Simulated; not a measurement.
# CHGeN+ (doublet): one geometry, many settings, part 2 of 2

Gaussian basis; the settings change from run to run. The steps go on from the part before.

## Step 8: CCSD(T) on ROHF/STO-3G

Input file in.yaml:

```yaml
crystal:
  periodic: [false, false, false]
  atoms:
    - {symbol: Ge, position_ang: [0.000000, -0.035871, 0.645964]}
    - {symbol: C, position_ang: [0.000000, 0.061740, -1.235333]}
    - {symbol: N, position_ang: [0.000000, 0.040290, -2.393320]}
    - {symbol: H, position_ang: [0.000000, 1.289585, 1.425554]}
basis:
  gaussian: {orbitals: STO-3G, fitting: {mean_field: def2-universal-jkfit}}
total_charge: 1
magnetization: {spin_polarized: false, initial_magnetization: 1}
correlation: {method: ccsd_t, electrons: outside_noble_gas, diis_vectors: 1}
scf: {lower_state_search: off}
```

Command:

```sh
dft run in.yaml --threads 1 --pin off --events-out ev --progress --plain --max-ram 2393MiB
```

Standard output:

```text
Functional definition: HF
  name "HF"
  cite "Fock, Z. Phys. 61, 126 (1930) doi:10.1007/BF01340294"
  parent pbe
  exchange = exact_x
  correlation = 0
these checks for a lower state are left out or cut short: stability, starts, cluster_reference, orbital_swaps, neighbouring_geometries, increment
436 factors; integrals over basis functions are off by at most 1.6e-2 eV
mean field evaluation 1: about -58312.7330 eV, gradient 3.8e1 eV
mean field evaluation 2: about -58302.1353 eV, gradient 6.3e1 eV
mean field evaluation 4: about -58318.8029 eV, gradient 4.4e0 eV
mean field evaluation 8: about -58318.8901 eV, gradient 9.3e-7 eV
mean field -58318.89011838 eV, -2143.1796818871 hartree, gradient 9.3e-7 eV, S^2 0.750000; 0 other end points of the search recorded, 0 dependent functions left out
16 core orbitals not correlated, not the lowest: weight in the atoms' cores, before any rotation towards them, 0.901 or more for the frozen orbitals, at most 0.113 for the correlated occupied ones
reference -58318.89011838 eV, -2143.1796818871 hartree; 7, 6 occupied and 6, 7 virtual orbitals, 436 factors
second order -4.74291935 eV of doubles, -0.00855986 eV of singles
cycle   1  -4.76068264 eV  change   -8.8e-3 eV  update   7.2e-2
cycle   2  -5.01131688 eV  change   -2.5e-1 eV  update   3.1e-2
cycle   3  -5.06693864 eV  change   -5.6e-2 eV  update   1.6e-2
cycle   4  -5.09673423 eV  change   -3.0e-2 eV  update   7.2e-3
cycle   5  -5.09934143 eV  change   -2.6e-3 eV  update   4.9e-3
cycle   6  -5.10658511 eV  change   -7.2e-3 eV  update   3.0e-3
cycle   7  -5.11014647 eV  change   -3.6e-3 eV  update   2.2e-3
cycle   8  -5.11256680 eV  change   -2.4e-3 eV  update   1.2e-3
cycle   9  -5.11284879 eV  change   -2.8e-4 eV  update   9.4e-4
cycle  10  -5.11358247 eV  change   -7.3e-4 eV  update   6.4e-4
cycle  11  -5.11396394 eV  change   -3.8e-4 eV  update   5.0e-4
cycle  12  -5.11425759 eV  change   -2.9e-4 eV  update   3.0e-4
cycle  13  -5.11427875 eV  change   -2.1e-5 eV  update   2.3e-4
cycle  14  -5.11436894 eV  change   -9.0e-5 eV  update   1.6e-4
cycle  15  -5.11441515 eV  change   -4.6e-5 eV  update   1.3e-4
cycle  16  -5.11446562 eV  change   -5.0e-5 eV  update   8.2e-5
cycle  17  -5.11446932 eV  change   -3.7e-6 eV  update   6.0e-5
cycle  18  -5.11448579 eV  change   -1.6e-5 eV  update   4.3e-5
cycle  19  -5.11449320 eV  change   -7.4e-6 eV  update   3.3e-5
cycle  20  -5.11450472 eV  change   -1.2e-5 eV  update   2.3e-5
cycle  21  -5.11450610 eV  change   -1.4e-6 eV  update   1.6e-5
cycle  22  -5.11451005 eV  change   -3.9e-6 eV  update   1.1e-5
perturbative correction -0.08806904 eV, -0.0032364777 hartree
Total energy: -58324.09269747 eV, -2143.3708731422 hartree
Checks for a lower state left out: stability, starts, cluster_reference, orbital_swaps, neighbouring_geometries, increment
```

It took 1.2 s on 1 thread of Intel Xeon at 2.50GHz, shared host.

From the report: correlation -5.2026 eV; T1 0.015; largest double amplitude 0.12.

## Step 9: MP2 on UHF/cc-pVDZ

Input file in.yaml:

```yaml
crystal:
  periodic: [false, false, false]
  atoms:
    - {symbol: Ge, position_ang: [0.000000, -0.035871, 0.645964]}
    - {symbol: C, position_ang: [0.000000, 0.061740, -1.235333]}
    - {symbol: N, position_ang: [0.000000, 0.040290, -2.393320]}
    - {symbol: H, position_ang: [0.000000, 1.289585, 1.425554]}
basis:
  gaussian: {orbitals: cc-pVDZ}
total_charge: 1
magnetization: {spin_polarized: true, initial_magnetization: 1}
correlation: {method: mp2, electrons: valence}
```

The command is unchanged.

Standard output:

```text
Functional definition: HF
  name "HF"
  cite "Fock, Z. Phys. 61, 126 (1930) doi:10.1007/BF01340294"
  parent pbe
  exchange = exact_x
  correlation = 0
642 factors; integrals over basis functions are off by at most 1.1e-3 eV
mean field evaluation 1: about -58981.9484 eV, gradient 3.6e1 eV
mean field evaluation 2: about -58981.9521 eV, gradient 3.6e1 eV
mean field evaluation 4: about -58990.3888 eV, gradient 5.1e0 eV
mean field evaluation 8: about -58990.7773 eV, gradient 2.9e-1 eV
mean field evaluation 16: about -58990.5996 eV, gradient 2.1e0 eV
mean field evaluation 32: about -58988.1147 eV, gradient 1.6e0 eV
mean field evaluation 64: about -58990.7269 eV, gradient 9.4e-1 eV
mean field evaluation 96: about -58988.1352 eV, gradient 4.8e0 eV
mean field evaluation 128: about -58990.7928 eV, gradient 5.8e-6 eV
mean field -58990.79276959 eV, -2167.8716488870 hartree, gradient 5.8e-6 eV, S^2 0.870484; 9 other end points of the search recorded, 0 dependent functions left out
11 core orbitals not correlated: weight in the atoms' cores, before any rotation towards them, 1.000 or more for the frozen orbitals, at most 0.000 for the correlated occupied ones
reference -58990.79276959 eV, -2167.8716488870 hartree; 12, 11 occupied and 37, 38 virtual orbitals, 642 factors
second order -9.15672967 eV of doubles, -0.00000000 eV of singles
Total energy: -58999.94949926 eV, -2168.2081524958 hartree
```

Run time: 26 s. Hardware: 1 thread of Intel Xeon at 2.50GHz, shared host.

From the report: ⟨S²⟩ of the determinant 0.870 (pure doublet: 0.75).

## Step 10: CCSD(T) on ROHF/cc-pVDZ

in.yaml, as its differences from that of step 9:

```diff
@@ -10,3 +10,3 @@
 total_charge: 1
-magnetization: {spin_polarized: true, initial_magnetization: 1}
-correlation: {method: mp2, electrons: valence}
+magnetization: {spin_polarized: false, initial_magnetization: 1}
+correlation: {method: ccsd_t, electrons: valence}
```

Launched as before.

Standard output:

```text
Functional definition: HF
  name "HF"
  cite "Fock, Z. Phys. 61, 126 (1930) doi:10.1007/BF01340294"
  parent pbe
  exchange = exact_x
  correlation = 0
642 factors; integrals over basis functions are off by at most 1.1e-3 eV
mean field evaluation 1: about -58982.0865 eV, gradient 4.8e1 eV
mean field evaluation 2: about -58982.0901 eV, gradient 4.8e1 eV
mean field evaluation 4: about -58989.6692 eV, gradient 1.8e1 eV
mean field evaluation 8: about -58990.7019 eV, gradient 1.7e-1 eV
mean field evaluation 16: about -58989.6658 eV, gradient 1.8e1 eV
mean field evaluation 32: about -58989.9038 eV, gradient 8.0e0 eV
mean field evaluation 64: about -58987.6836 eV, gradient 8.6e-3 eV
mean field evaluation 96: about -58987.6833 eV, gradient 1.7e-1 eV
mean field evaluation 128: about -58987.2773 eV, gradient 4.2e0 eV
mean field evaluation 160: about -58982.6792 eV, gradient 5.2e-1 eV
mean field -58990.70181546 eV, -2167.8683063842 hartree, gradient 2.8e-6 eV, S^2 0.750000; 3 other end points of the search recorded, 0 dependent functions left out
mean field evaluation 192: about -58990.7840 eV, gradient 8.7e-2 eV
mean field evaluation 224: about -58987.2097 eV, gradient 4.6e0 eV
determinant -58990.70181546 eV, -2167.8683063842 hartree, with singles and doubles -59000.67972450 eV, -2168.2349877781 hartree
determinant -58987.98673150 eV, -2167.7685288892 hartree, with singles and doubles -58998.38059604 eV, -2168.1504963658 hartree
determinant -58987.68357485 eV, -2167.7573880877 hartree, with singles and doubles -58997.06048641 eV, -2168.1019832318 hartree
11 core orbitals not correlated: weight in the atoms' cores, before any rotation towards them, 1.000 or more for the frozen orbitals, at most 0.000 for the correlated occupied ones
reference -58990.70181546 eV, -2167.8683063842 hartree; 12, 11 occupied and 37, 38 virtual orbitals, 642 factors
second order -9.49169801 eV of doubles, -0.03643023 eV of singles
cycle   1  -9.97740085 eV  change    5.1e-4 eV  update   1.8e-3
cycle   2  -9.97763568 eV  change   -2.3e-4 eV  update   1.3e-3
cycle   3  -9.97705300 eV  change    5.8e-4 eV  update   6.6e-4
cycle   4  -9.97747537 eV  change   -4.2e-4 eV  update   2.2e-4
cycle   5  -9.97783460 eV  change   -3.6e-4 eV  update   9.2e-5
cycle   6  -9.97794698 eV  change   -1.1e-4 eV  update   4.3e-5
cycle   7  -9.97792521 eV  change    2.2e-5 eV  update   2.1e-5
cycle   8  -9.97789383 eV  change    3.1e-5 eV  update   1.0e-5
cycle   9  -9.97788938 eV  change    4.5e-6 eV  update   3.7e-6
perturbative correction -0.47045679 eV, -0.0172889683 hartree
Total energy: -59001.15016163 eV, -2168.2522760239 hartree
```

Run time: 39 s. Hardware: 1 thread of Intel Xeon at 2.50GHz, shared host.

From the report: correlation -10.4483 eV; T1 0.018; largest double amplitude 0.08.

## Step 11: The runs in one table

```csv
level,correlated,functions,energy (eV),time
MP2 on ROHF/cc-pVDZ (beside a point charge),valence,60,-59001.8829,17 s
CCSDT(Q)/B on ROHF/STO-3G,outside noble gas,29,-58324.1484,16 s
CCSD on ROHF/cc-pVDZ,outside noble gas,60,-59000.2027,4.7 s
"CCSD(T)/cc-pVDZ (beside a point charge, on PBE0 orbitals)",outside noble gas,60,-58998.4694,39 s
CCSD(T) on ROHF/cc-pVDZ (relativity set),outside noble gas,60,-59467.5009,16 s
CCSD(T) on ROHF/cc-pVDZ (relativity set),outside noble gas,60,-59467.5009,37 s
CCSD(T) on ROHF/STO-3G,outside noble gas,29,-58324.0927,1.2 s
MP2 on UHF/cc-pVDZ,valence,60,-58999.9495,26 s
CCSD(T) on ROHF/cc-pVDZ,valence,60,-59001.1502,39 s
```

## Step 12: Results

The summary covers parts 1 to 2.

| quantity | value |
| --- | --- |
| runs | 9 |
| quickest | CCSD(T) on ROHF/STO-3G, 1.2 s |
| slowest | CCSD(T) on ROHF/cc-pVDZ, 39 s |

**Reading.** Total energies in different bases, with other cores or another treatment of relativity can't be set against each other. 
